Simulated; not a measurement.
**Hf2InC: one candidate structure**

Where does Hf2InC go from the start given, structure listed in a database for this formula (P6_3/mmc, No. 194)?

Method: DFT PBE, scalar-relativistic, plane waves, PAW.

## 1. Starting point

Symmetry: P6_3/mmc, No. 194, hexagonal system. Conventional cell: a = 3.310 Å, b = 3.310 Å, c = 14.773 Å, α = 90.00°, β = 90.00°, γ = 120.00°. Hf (site symmetry 3m) has 3 C at 2.26 Å as nearest neighbours. Around In (site symmetry -6m2) lie 6 Hf at 3.13 Å and 6 In at 3.31 Å. C (site symmetry -3m) has 6 Hf at 2.26 Å as nearest neighbours.

Coordinates:

```xyz
8
Lattice="3.3101 0.0000 0.0000 -1.6550 2.8666 0.0000 0.0000 0.0000 14.7734" Properties=species:S:1:pos:R:3 pbc="T T T"
Hf    1.6550    0.9555    8.6020
Hf    0.0000    1.9111    1.2153
Hf    0.0000    1.9111    6.1714
Hf    1.6550    0.9555   13.5581
In    1.6550    0.9555    3.6933
In    0.0000    1.9111   11.0800
C     0.0000    0.0000    7.3867
C     0.0000    0.0000    0.0000
```

## 2. Probe: one point at the start

Input file input.yaml:

```yaml
crystal:
  lattice:
    - [3.3100688318, 0.0, 0.0]
    - [-1.6550344159, 2.8666036966, 0.0]
    - [0.0, 0.0, 14.77338843]
  atoms:
    - { symbol: Hf, position: [0.66666667, 0.33333333, 0.58226165] }
    - { symbol: Hf, position: [0.33333333, 0.66666667, 0.08226165] }
    - { symbol: Hf, position: [0.33333333, 0.66666667, 0.41773835] }
    - { symbol: Hf, position: [0.66666667, 0.33333333, 0.91773835] }
    - { symbol: In, position: [0.66666667, 0.33333333, 0.25] }
    - { symbol: In, position: [0.33333333, 0.66666667, 0.75] }
    - { symbol: C, position: [0.0, 0.0, 0.5] }
    - { symbol: C, position: [0.0, 0.0, 0.0] }
basis:
  ecutwfc: 420
kpoints:
  mp_grid: { grid: [6, 6, 2] }
hamiltonian:
  xc: pbe
scf:
  occupations: { method: gaussian, width: 0.1 }
  lower_state_search: "off"
output:
  forces: true
  stress: true
  eigenvalues: true
```

The run is started by

```console
> dft run input.yaml --threads 1 --pin off --max-ram 2560MiB --backend cpu --events-out ev --progress --plain --runs-dir out
```

Standard output (excerpt; [...] marks lines left out):

```text
Warning: RAYON_NUM_THREADS=1 ignored (pool sized by the plan → 1); use --threads N
[...]
Pseudopotentials: kind: paw
Pseudopotential: Hf, paw, valence charge 26, recommended cutoff 420 eV (normal), Hf.paw
Pseudopotential: In, paw, valence charge 13, recommended cutoff 420 eV (normal), In.paw
Pseudopotential: C, paw, valence charge 4, recommended cutoff 420 eV (normal), C.paw
Functional definition: PBE
[...]
Crystal: 8 atoms, lattice volume = 140.180 Å³
Basis set: ecut = 420 eV, 2821 PW (Γ), exchange–correlation on 48×48×200 points (8 copies of the dense FFT grid, shifted against one another)
Bands: 83, of which v1, the nominal top of the filled ones, is band 69 counted from 1 (68 counted from 0)
Symmetry: 24 space group operations
[...]
Entropy (-TS):   -0.015604 eV (-1.950 meV/atom)
Fermi energy:    17.488027 eV
[...]
--- Forces (eV/Å), atoms counted from 1 ---
  atom   1  Hf     0.00000000    -0.00000000     0.14475389
  atom   2  Hf    -0.00000000     0.00000000     0.14475389
  atom   3  Hf    -0.00000000     0.00000000    -0.14475389
  atom   4  Hf     0.00000000    -0.00000000    -0.14475389
  atom   5  In     0.00000000    -0.00000000    -0.00000000
  atom   6  In     0.00000000     0.00000000     0.00000000
  atom   7  C     -0.00000000     0.00000000     0.00000000
  atom   8  C      0.00000000    -0.00000000    -0.00000000
[...]
--- Stress (GPa, compression-positive) ---
        2.421915       0.000000      -0.000000
        0.000000       2.421915       0.000000
       -0.000000       0.000000       3.087819
  P = ⅓ Tr σ = 2.6439 GPa (26.439 kbar)
--- Band table (eV; the first three rows and the last of 14) ---
[...]
```

Wall time 12 s (1 thread of Arm Neoverse V1, shared host); peak memory 0.47 GiB.

Read-out: pressure 2.6 GPa, largest force 0.14 eV/Å, gap on this mesh none (metal). The gap decides the next run's mesh: 12×12×4 points.

(Continued in part 2 of 3.)
